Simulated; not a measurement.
**Mn3Al: a sublattice displacement scan**

This session takes Mn3Al and sets out to map the energy as every Al atom is pushed off its site.

Program: an electronic-structure code. Level of theory: DFT PBE, scalar-relativistic, plane waves, PAW. These are calculated values, not measurements.

2 further runs of the same task are left out: 1 that didn't finish, 1 set aside as unsound or not needed.

## (1) The structure to begin with

Symmetry: Fm-3m, No. 225, cubic system. Conventional cell: a = 5.711 Å, b = 5.711 Å, c = 5.711 Å, α = 90.00°, β = 90.00°, γ = 90.00°. Around Mn (site symmetry -43m) lie 4 Mn at 2.47 Å and 4 Al at 2.47 Å. Mn (site symmetry m-3m) is surrounded by 8 Mn at 2.47 Å. Around Al (site symmetry m-3m) lie 8 Mn at 2.47 Å.

As a file:

```xyz
4
Lattice="0.0000 2.8553 2.8553 2.8553 0.0000 2.8553 2.8553 2.8553 0.0000" Properties=species:S:1:pos:R:3 pbc="T T T"
Mn    4.2829    4.2829    4.2829
Mn    1.4276    1.4276    1.4276
Mn    0.0000    0.0000    0.0000
Al    2.8553    2.8553    2.8553
```

It goes back to an entry of the Materials Project, which need not be the stable form.

It is the result of an earlier relaxation at this level (volume 11.64 Å³/atom; gap on the mesh: none (metal), site moments up to 1.0 μB).

## (2) The undisturbed cell

Input file input.yaml:

```yaml
crystal:
  lattice:
    - [0.0, 2.8552769438, 2.8552769438]
    - [2.8552769438, 0.0, 2.8552769438]
    - [2.8552769438, 2.8552769438, 0.0]
  atoms:
    - { symbol: Mn, position: [0.75, 0.75, 0.75], spin: 1.1 }
    - { symbol: Mn, position: [0.25, 0.25, 0.25], spin: 1.1 }
    - { symbol: Mn, position: [0.0, 0.0, 0.0], spin: 0.94 }
    - { symbol: Al, position: [0.5, 0.5, 0.5] }
basis:
  ecutwfc: 420
kpoints:
  mp_grid: { grid: [14, 14, 14] }
hamiltonian:
  xc: pbe
scf:
  occupations: { method: gaussian, width: 0.15 }
output:
  forces: true
  stress: true
  eigenvalues: true
  populations: true
  write_density: true
  write_potential: true
  elf: true
  volumetric_format: npy
magnetization:
  spin_polarized: true
```

On the command line:

```sh
$ dft run input.yaml --threads 1 --pin off --max-ram 2560MiB --backend cpu --events-out ev --progress --plain --runs-dir out
```

The program printed, shortened:

```text
Warning: RAYON_NUM_THREADS=1 ignored (pool sized by the plan → 1); use --threads N
[...]
Pseudopotentials: kind: paw
Pseudopotential: Mn, paw, valence charge 15, recommended cutoff 420 eV (normal), Mn.paw
Pseudopotential: Al, paw, valence charge 3, recommended cutoff 420 eV (normal), Al.paw
Functional definition: PBE
[...]
Crystal: 4 atoms, lattice volume = 46.556 Å³
Basis set: ecut = 420 eV, 941 PW (Γ), exchange–correlation on 54×54×54 points (8 copies of the dense FFT grid, shifted against one another)
Bands: 31, of which v1, the nominal top of the filled ones, is band 24 counted from 1 (23 counted from 0)
Symmetry: 48 space group operations
Space group: Fm-3m (ITA 225), of the structure as read, at distance tolerance 3.6e-5 Å
Magnetic group: BNS 225.116 (UNI 1618), of the structure as read, at distance tolerance 3.6e-5 Å
k-points: 104 of 2744
[...]
Starting moments: Σ|m| = 3.14 μB on 3 of 4 sites
[...]
SCF iter   1: F=—  HF=-12234.768728 eV  |F-HF|=—  |Δ(HF+E_count)|=         —  Δρ=1.09e-1 (↑1.09e-1 ↓3.67e-2)  dr2=5.12e0  dr2_m=1.15e0  M=1.188 μB ∫|m|=1.304 μB  β_m=0.30  ethr=3.10e-3  ⟨swp⟩=4.4  Hψ=21410  notcnv=0
[...]
spin=Collinear: Kerker preconditioning applied to the charge; magnetization (m = ρ↑ − ρ↓) channel mixes plain (no charge-response kernel on spin).
[...]
SCF iter  15: F=-12234.280537 eV  HF=-12234.280537 eV  |F-HF|=1.72e-9  |Δ(HF+E_count)|=  8.55e-11  Δρ=1.29e-6 (↑1.29e-6 ↓9.16e-7)  dr2=1.86e-9  dr2_m=1.77e-10  M=2.887 μB ∫|m|=3.017 μB  ethr=1.00e-12  ⟨swp⟩=6.7  Hψ=31572  notcnv=0
[...]
SCF converged after 15 iterations
Magnetization: 2.8871 μB (25.4436 up, 22.5564 down)
Absolute magnetization: 3.0237 μB (∫|ρ↑−ρ↓|, with the PAW one-centre terms)
Spin contamination: 0.0521 ħ² per cell (⟨S²⟩ above its minimum at these occupations)
Per-site moments (μB) at R_I (Å): [(0.9907810462583563, 1.0200062268704522), (0.9907810462583567, 1.0200062268704522), (0.865072363245185, 1.0200062268704522), (-0.018952315348180506, 1.0200062268704522)]
Free energy (F): -12234.280537 eV
[...]
E sigma→0 (E₀):  -12234.247808 eV
Entropy (-TS):   -0.065458 eV (-16.365 meV/atom)
Fermi energy:    16.656640 eV
[...]
--- Forces (eV/Å), atoms counted from 1 ---
  atom   1  Mn    -0.00000000     0.00000000    -0.00000000
  atom   2  Mn    -0.00000000    -0.00000000     0.00000000
  atom   3  Mn    -0.00000000     0.00000000     0.00000000
  atom   4  Al    -0.00000000     0.00000000    -0.00000000
[...]
--- Stress (GPa, compression-positive) ---
        0.000411       0.000000      -0.000000
        0.000000       0.000411       0.000000
       -0.000000       0.000000       0.000411
  P = ⅓ Tr σ = 0.0004 GPa (0.004 kbar)
--- Band table (eV; the first three rows and the last of 208) ---
[...]
--- Löwdin populations: 4 sites ---
  site symbol       q [e]    m [muB]
     0     Mn     14.6401     1.0658
     1     Mn     14.6401     1.0658
     2     Mn     14.5482     0.8837
     3     Al      3.6954    -0.1047
  spilling = 0.009921 (of n_electrons = 48.000000)
```

It took 39 s on 1 thread of Intel Xeon Platinum 8259CL at 2.50GHz (Skylake/Cascade Lake), shared host; peak memory 0.57 GiB.

By site:

| atom | moment in the atom's sphere (μB) | Löwdin electrons |
| --- | --- | --- |
| Mn1 | 0.99 | 14.64 |
| Mn2 | 0.99 | 14.64 |
| Mn3 | 0.87 | 14.55 |
| Al4 | -0.02 | 3.70 |

The Löwdin counts miss 0.48 of the 48 electrons, which the atomic orbitals do not span, so they are no charges.

The maps below are laid out on this run's own conventional cell (a, b, c = 5.711, 5.711, 5.711 Å).

Density in a lattice plane of the grid's cell (edges 5.71 and 5.71 Å, at 0.000 of the third edge), which holds Mn and Al.

Ten even steps from ' ' (0.07 e/Å³) to '@' (28.28 e/Å³):
```
**==..                                      ..==
....                                          ..
                                                
                                                
                                                
                                                
                                                
                      ......                    
                    ..==**==..                  
                    ::##@@##::                  
                    ..==**==..                  
                      ......                    
                                                
                                                
                                                
                                                
                                                
....                                          ..
**==..                                      ..==
@@##::                                      ::##
```
Columns run along the first of these edges and rows up along the second, over one cell in 24 and 20 even steps from the bottom left corner. Atoms in the plane (fractional): Mn at (0.00, 0.00), Mn at (0.50, 0.50), Al at (0.00, 0.50), Al at (0.50, 0.00).

ELF in the same plane.

Ten even steps from ' ' (0.03) to '@' (0.91):
```
%%%%++::..::==++++--          --++++==::..::++%%
++==--..::--==++**++::..    ::++**++==--::..--==
......::--====++++++++======++++++++====--::....
..::::==========++++++++++++++++++==========::::
======++==========++==========++==========++====
++++++++++==========::::..::::==========++++++++
====++++++++====--::..........::--====++++++++==
  ..::++**++==--::..--==++==--..::--==++**++::  
      --++++==::..::++%%%%%%++::..::==++++--    
..    ::++++==::..--##@@@@@@##--..::==++++::    
      --++++==::..::++%%%%%%++::..::==++++--    
    ::++**++==--::..--==++==--..::--==++**++::..
====++++++++====--::..........::--====++++++++==
++++++++++==========::::..::::==========++++++++
======++==========++==========++==========++====
..::::==========++++++++++++++++++==========::::
......::--====++++++++======++++++++====--::....
++==--..::--==++**++::    ..::++**++==--::..--==
%%%%++::..::==++++--          --++++==::..::++%%
@@@@##--..::==++++::    ..    ::++++==::..--##@@
```
Columns run along the first of these edges and rows up along the second, over one cell in 24 and 20 even steps from the bottom left corner. Atoms in the plane (fractional): Mn at (0.00, 0.00), Mn at (0.50, 0.50), Al at (0.00, 0.50), Al at (0.50, 0.00).

Both are smooth fields of the valence electrons: close to the nuclei they are not physical.

Spin density (up less down) in a lattice plane of the grid's cell (edges 5.71 and 5.71 Å, at 0.000 of the third edge), which holds Mn and Al.

Ten even steps from '0' (-0.01 e/Å³) to '9' (1.95 e/Å³):
```
742100000000000000000124
420000000000000000000002
100000000000000000000000
000000000000000000000000
000000000000000000000000
000000000000000000000000
000000000000100000000000
000000000002420000000000
000000000124742100000000
000000000257975200000000
000000000124742100000000
000000000002420000000000
000000000000100000000000
000000000000000000000000
000000000000000000000000
000000000000000000000000
100000000000000000000000
420000000000000000000002
742100000000000000000124
975200000000000000000257
```
Columns run along the first of these edges and rows up along the second, over one cell in 24 and 20 even steps from the bottom left corner. Atoms in the plane (fractional): Mn at (0.00, 0.00), Mn at (0.50, 0.50), Al at (0.00, 0.50), Al at (0.50, 0.00).

Outside the cores ELF peaks at 0.56 beside Al, off the lines to its neighbours, 1.1 Å from Al.

The reference gives a free energy of -12234.2805 eV, pressure 0.00 GPa, largest force 0.000 eV/Å and gap on the mesh none (metal).

## (3) The scan: a sublattice displacement scan

Every Al atom is moved by x along the Cartesian unit vector (0.000, 0.000, 1.000); the cell and all other atoms stay fixed. 

## (4) x = -0.200 Å

input.yaml, as its differences from that of step 2:

```diff
@@ -9,3 +9,3 @@
     - { symbol: Mn, position: [0.0, 0.0, 0.0], spin: 0.94 }
-    - { symbol: Al, position: [0.5, 0.5, 0.5] }
+    - { symbol: Al, position: [0.4649771276, 0.4649771276, 0.5350228724] }
 basis:
@@ -23,6 +23,2 @@
   populations: true
-  write_density: true
-  write_potential: true
-  elf: true
-  volumetric_format: npy
 magnetization:
```

On the command line:

```sh
$ dft run input.yaml --threads 1 --pin off --max-ram 2560MiB --backend cpu --events-out ev --progress --plain --runs-dir out
```

The program printed, shortened:

```text
Warning: RAYON_NUM_THREADS=1 ignored (pool sized by the plan → 1); use --threads N
[...]
Pseudopotentials: kind: paw
Pseudopotential: Mn, paw, valence charge 15, recommended cutoff 420 eV (normal), Mn.paw
Pseudopotential: Al, paw, valence charge 3, recommended cutoff 420 eV (normal), Al.paw
Functional definition: PBE
[...]
Crystal: 4 atoms, lattice volume = 46.556 Å³
Basis set: ecut = 420 eV, 941 PW (Γ), exchange–correlation on 54×54×54 points (8 copies of the dense FFT grid, shifted against one another)
Bands: 31, of which v1, the nominal top of the filled ones, is band 24 counted from 1 (23 counted from 0)
Symmetry: 8 space group operations
Space group: I4mm (ITA 107), of the structure as read, at distance tolerance 3.6e-5 Å
Magnetic group: BNS 107.227 (UNI 887), of the structure as read, at distance tolerance 3.6e-5 Å
k-points: 244 of 2744 (time reversal used)
[...]
Free energy (F): -12234.042196 eV
[...]
E sigma→0 (E₀):  -12234.009634 eV
Entropy (-TS):   -0.065123 eV (-16.281 meV/atom)
Fermi energy:    16.642090 eV
[...]
--- Forces (eV/Å), atoms counted from 1 ---
  atom   1  Mn    -0.00000000    -0.00000000    -1.03263899
  atom   2  Mn    -0.00000000     0.00000000    -1.03263899
  atom   3  Mn     0.00000000     0.00000000    -0.32295665
  atom   4  Al     0.00000000     0.00000000     2.38823443
[...]
--- Stress (GPa, compression-positive) ---
        2.209742       0.000000       0.000000
        0.000000       2.209742       0.000000
        0.000000       0.000000       1.193322
  P = ⅓ Tr σ = 1.8709 GPa (18.709 kbar)
--- Band table (eV; the first three rows and the last of 488) ---
[...]
--- Löwdin populations: 4 sites ---
  site symbol       q [e]    m [muB]
     0     Mn     14.6469     1.0564
     1     Mn     14.6469     1.0564
     2     Mn     14.5510     0.8849
     3     Al      3.6791    -0.1025
  spilling = 0.009921 (of n_electrons = 48.000000)
```

It took 2.4 min on 1 thread of Intel Xeon Platinum 8259CL at 2.50GHz (Skylake/Cascade Lake), shared host; peak memory 0.9 GiB.

Site by site:

| atom | moment in the atom's sphere (μB) | Löwdin electrons |
| --- | --- | --- |
| Mn1 | 0.97 | 14.65 |
| Mn2 | 0.97 | 14.65 |
| Mn3 | 0.87 | 14.55 |
| Al4 | -0.02 | 3.68 |

The Löwdin counts miss 0.48 of the 48 electrons, which the atomic orbitals do not span, so they are no charges.

## (5) x = 0.150 Å

input.yaml, as its differences from that of step 4:

```diff
@@ -9,3 +9,3 @@
     - { symbol: Mn, position: [0.0, 0.0, 0.0], spin: 0.94 }
-    - { symbol: Al, position: [0.4649771276, 0.4649771276, 0.5350228724] }
+    - { symbol: Al, position: [0.5262671543, 0.5262671543, 0.4737328457] }
 basis:
```

On the command line:

```sh
$ dft run input.yaml --threads 1 --pin off --max-ram 2560MiB --backend cpu --events-out ev --progress --plain --runs-dir out
```

The program printed, shortened:

```text
Warning: RAYON_NUM_THREADS=1 ignored (pool sized by the plan → 1); use --threads N
[...]
Pseudopotentials: kind: paw
Pseudopotential: Mn, paw, valence charge 15, recommended cutoff 420 eV (normal), Mn.paw
Pseudopotential: Al, paw, valence charge 3, recommended cutoff 420 eV (normal), Al.paw
Functional definition: PBE
[...]
Crystal: 4 atoms, lattice volume = 46.556 Å³
Basis set: ecut = 420 eV, 941 PW (Γ), exchange–correlation on 54×54×54 points (8 copies of the dense FFT grid, shifted against one another)
Bands: 31, of which v1, the nominal top of the filled ones, is band 24 counted from 1 (23 counted from 0)
Symmetry: 8 space group operations
Space group: I4mm (ITA 107), of the structure as read, at distance tolerance 3.6e-5 Å
Magnetic group: BNS 107.227 (UNI 887), of the structure as read, at distance tolerance 3.6e-5 Å
k-points: 244 of 2744 (time reversal used)
[...]
Free energy (F): -12234.146590 eV
[...]
E sigma→0 (E₀):  -12234.113955 eV
Entropy (-TS):   -0.065270 eV (-16.318 meV/atom)
Fermi energy:    16.648394 eV
[...]
--- Forces (eV/Å), atoms counted from 1 ---
  atom   1  Mn     0.00000000    -0.00000000     0.78058350
  atom   2  Mn    -0.00000000     0.00000000     0.78058350
  atom   3  Mn     0.00000000    -0.00000000     0.22685625
  atom   4  Al    -0.00000000     0.00000000    -1.78802422
[...]
--- Stress (GPa, compression-positive) ---
        1.244142       0.000000       0.000000
        0.000000       1.244142       0.000000
        0.000000      -0.000000       0.665561
  P = ⅓ Tr σ = 1.0513 GPa (10.513 kbar)
--- Band table (eV; the first three rows and the last of 488) ---
[...]
--- Löwdin populations: 4 sites ---
  site symbol       q [e]    m [muB]
     0     Mn     14.6439     1.0602
     1     Mn     14.6439     1.0602
     2     Mn     14.5497     0.8843
     3     Al      3.6862    -0.1034
  spilling = 0.009921 (of n_electrons = 48.000000)
```

It took 2.6 min on 1 thread of Intel Xeon Platinum 8259CL at 2.50GHz (Skylake/Cascade Lake), shared host; peak memory 0.9 GiB.

## (6) At x = -0.100 Å

input.yaml, as its differences from that of step 5:

```diff
@@ -9,3 +9,3 @@
     - { symbol: Mn, position: [0.0, 0.0, 0.0], spin: 0.94 }
-    - { symbol: Al, position: [0.5262671543, 0.5262671543, 0.4737328457] }
+    - { symbol: Al, position: [0.4824885638, 0.4824885638, 0.5175114362] }
 basis:
```

On the command line:

```sh
$ dft run input.yaml --threads 1 --pin off --max-ram 2560MiB --backend cpu --events-out ev --progress --plain --runs-dir out
```

The program printed:

```text
Warning: RAYON_NUM_THREADS=1 ignored (pool sized by the plan → 1); use --threads N
Engine: dft, x86_64-unknown-linux-gnu
Pseudopotentials: kind: paw
Pseudopotential: Mn, paw, valence charge 15, recommended cutoff 420 eV (normal), Mn.paw
Pseudopotential: Al, paw, valence charge 3, recommended cutoff 420 eV (normal), Al.paw
Functional definition: PBE
  parameter kappa = 0.804
  parameter beta = 0.06672455060314922
  exchange = pbe_x(kappa = kappa, mu = beta*pi^2/3)
  correlation = pbe_c(beta = beta)
Crystal: 4 atoms, lattice volume = 46.556 Å³
Basis set: ecut = 420 eV, 941 PW (Γ), exchange–correlation on 54×54×54 points (8 copies of the dense FFT grid, shifted against one another)
Bands: 31, of which v1, the nominal top of the filled ones, is band 24 counted from 1 (23 counted from 0)
Symmetry: 8 space group operations
Space group: I4mm (ITA 107), of the structure as read, at distance tolerance 3.6e-5 Å
Magnetic group: BNS 107.227 (UNI 887), of the structure as read, at distance tolerance 3.6e-5 Å
k-points: 244 of 2744 (time reversal used)
Non-local potential: Mn, projectors of the file, l = 0: 3, l = 1: 2, l = 2: 3, l = 3: 1
Non-local potential: Al, projectors of the file, l = 0: 2, l = 1: 2, l = 2: 1
PAW form: soft (Blöchl's): semilocal exchange-correlation on the pseudo side does not see the compensation charge
PAW one-centre angular grid: Mn, 590 points (default); XC on 64 Gauss nodes
PAW one-centre angular grid: Al, 110 points (default); XC on 64 Gauss nodes
Initial density: superposition of atomic densities (chi_scale 0.1, normalization cell)
Starting moments: Σ|m| = 3.14 μB on 3 of 4 sites
Initial wavefunctions: pseudopotential atomic-orbital guess
Functional: x = pbe(κ = 0.804, μ = 0.2195149727645171), c = pbe(β = 0.06672455060314922)
SCF iter   1: F=—  HF=-12234.702947 eV  |F-HF|=—  |Δ(HF+E_count)|=         —  Δρ=1.09e-1 (↑1.09e-1 ↓3.67e-2)  dr2=5.14e0  dr2_m=1.15e0  M=1.184 μB ∫|m|=1.300 μB  β_m=0.30  ethr=3.10e-3  ⟨swp⟩=4.3  Hψ=50213  notcnv=0
Mixer restart at iter 1: flushing history
preconditioner: auto → Kerker (q_TF=auto, 2.742 Å⁻¹)  [metal: Δε(μ)=0.000 eV  Ē_g=4.830 eV  σ=0.150 eV  W_gap=0.00  n_scr=14 (ndim 8)  ℏωp=26.7 eV  f_vac=0.000  D(μ)=4.74/eV (n_scr^D=58)]
spin=Collinear: Kerker preconditioning applied to the charge; magnetization (m = ρ↑ − ρ↓) channel mixes plain (no charge-response kernel on spin).
SCF iter   2: F=—  HF=-12232.214892 eV  |F-HF|=—  |Δ(HF+E_count)|=    2.49e0  Δρ=3.88e-2 (↑3.88e-2 ↓2.23e-2)  dr2=7.06e-1  dr2_m=1.96e-1  M=1.717 μB ∫|m|=1.790 μB  β_m=0.37  ethr=3.10e-3  ⟨swp⟩=2.9  Hψ=29188  notcnv=0  defer=450
SCF iter   3: F=—  HF=-12233.099323 eV  |F-HF|=—  |Δ(HF+E_count)|=   8.84e-1  Δρ=1.41e-2 (↑1.41e-2 ↓1.31e-2)  dr2=2.11e-1  dr2_m=2.72e-2  M=2.113 μB ∫|m|=2.178 μB  β_m=0.69  ethr=1.47e-3  ⟨swp⟩=2.0  Hψ=22393  notcnv=0  defer=449
SCF iter   4: F=—  HF=-12234.160227 eV  |F-HF|=—  |Δ(HF+E_count)|=    1.06e0  Δρ=2.19e-2 (↑2.19e-2 ↓7.21e-3)  dr2=1.96e-1  dr2_m=7.16e-2  M=2.547 μB ∫|m|=2.627 μB  β_m=0.84  ethr=4.40e-4  ⟨swp⟩=2.2  Hψ=26789  notcnv=0  defer=442
SCF iter   5: F=—  HF=-12234.228411 eV  |F-HF|=—  |Δ(HF+E_count)|=   6.82e-2  Δρ=1.19e-2 (↑1.19e-2 ↓4.23e-3)  dr2=9.38e-2  dr2_m=7.11e-3  M=2.698 μB ∫|m|=2.822 μB  β_m=0.68  ethr=4.08e-4  ⟨swp⟩=2.2  Hψ=26126  notcnv=0  defer=476
SCF iter   6: F=—  HF=-12234.216667 eV  |F-HF|=—  |Δ(HF+E_count)|=   1.17e-2  Δρ=3.88e-3 (↑3.67e-3 ↓3.88e-3)  dr2=1.95e-2  dr2_m=1.49e-4  M=2.817 μB ∫|m|=2.936 μB  β_m=0.84  ethr=1.95e-4  ⟨swp⟩=2.5  Hψ=27942  notcnv=0  defer=493
SCF iter   7: F=—  HF=-12234.221172 eV  |F-HF|=—  |Δ(HF+E_count)|=   4.51e-3  Δρ=1.85e-3 (↑1.85e-3 ↓5.60e-4)  dr2=6.26e-4  dr2_m=5.02e-4  M=2.859 μB ∫|m|=2.982 μB  β_m=0.92  ethr=4.07e-5  ⟨swp⟩=2.0  Hψ=23618  notcnv=0  defer=493
SCF iter   8: F=—  HF=-12234.221101 eV  |F-HF|=—  |Δ(HF+E_count)|=   7.11e-5  Δρ=9.39e-4 (↑9.39e-4 ↓6.56e-4)  dr2=1.72e-4  dr2_m=2.19e-4  M=2.876 μB ∫|m|=3.002 μB  β_m=0.96  ethr=1.30e-6  ⟨swp⟩=2.4  Hψ=23699  notcnv=0  defer=493
SCF iter   9: F=—  HF=-12234.221054 eV  |F-HF|=—  |Δ(HF+E_count)|=   4.75e-5  Δρ=2.66e-4 (↑2.66e-4 ↓1.58e-4)  dr2=1.26e-5  dr2_m=1.67e-5  M=2.882 μB ∫|m|=3.010 μB  β_m=0.98  ethr=3.59e-7  ⟨swp⟩=2.1  Hψ=24728  notcnv=0  defer=493
SCF iter  10: F=—  HF=-12234.221043 eV  |F-HF|=—  |Δ(HF+E_count)|=   1.04e-5  Δρ=1.61e-4 (↑1.61e-4 ↓2.03e-5)  dr2=1.00e-5  dr2_m=3.13e-6  M=2.881 μB ∫|m|=3.010 μB  β_m=0.99  ethr=2.62e-8  ⟨swp⟩=2.2  Hψ=23541  notcnv=0  defer=493
SCF iter  11: F=—  HF=-12234.221043 eV  |F-HF|=—  |Δ(HF+E_count)|=   3.81e-9  Δρ=3.65e-5 (↑3.65e-5 ↓1.08e-5)  dr2=1.05e-6  dr2_m=9.00e-8  M=2.882 μB ∫|m|=3.011 μB  β_m=0.93  ethr=2.09e-8  ⟨swp⟩=2.0  Hψ=19522  notcnv=0  defer=493
SCF iter  12: F=—  HF=-12234.221043 eV  |F-HF|=—  |Δ(HF+E_count)|=   1.61e-7  Δρ=1.69e-5 (↑1.69e-5 ↓1.07e-5)  dr2=2.29e-7  dr2_m=1.09e-8  M=2.883 μB ∫|m|=3.012 μB  β_m=0.96  ethr=2.19e-9  ⟨swp⟩=2.2  Hψ=22006  notcnv=0  defer=493
SCF iter  13: F=—  HF=-12234.221043 eV  |F-HF|=—  |Δ(HF+E_count)|=   7.44e-9  Δρ=8.98e-6 (↑6.57e-6 ↓8.98e-6)  dr2=8.07e-8  dr2_m=7.55e-9  M=2.883 μB ∫|m|=3.012 μB  β_m=0.98  ethr=4.76e-10  ⟨swp⟩=2.0  Hψ=20322  notcnv=0  defer=493
```

It took 2.1 min on 1 thread of Intel Xeon Platinum 8259CL at 2.50GHz (Skylake/Cascade Lake), shared host.

Time ran out before the run ended; nothing from it is used below.

## (7) All points together

| point | energy above the reference (meV/cell) | pressure (GPa) | largest force (eV/Å) |
| --- | --- | --- | --- |
| x = -0.200 Å | 238.3 | 1.9 | 2.39 |
| x = 0.150 Å | 133.9 | 1.1 | 1.79 |

## (8) Outcome

| quantity | value |
| --- | --- |
| points finished | 2 |
| costliest of them | 238.3 meV/cell at x = -0.200 Å |

No fit is made from so few points.
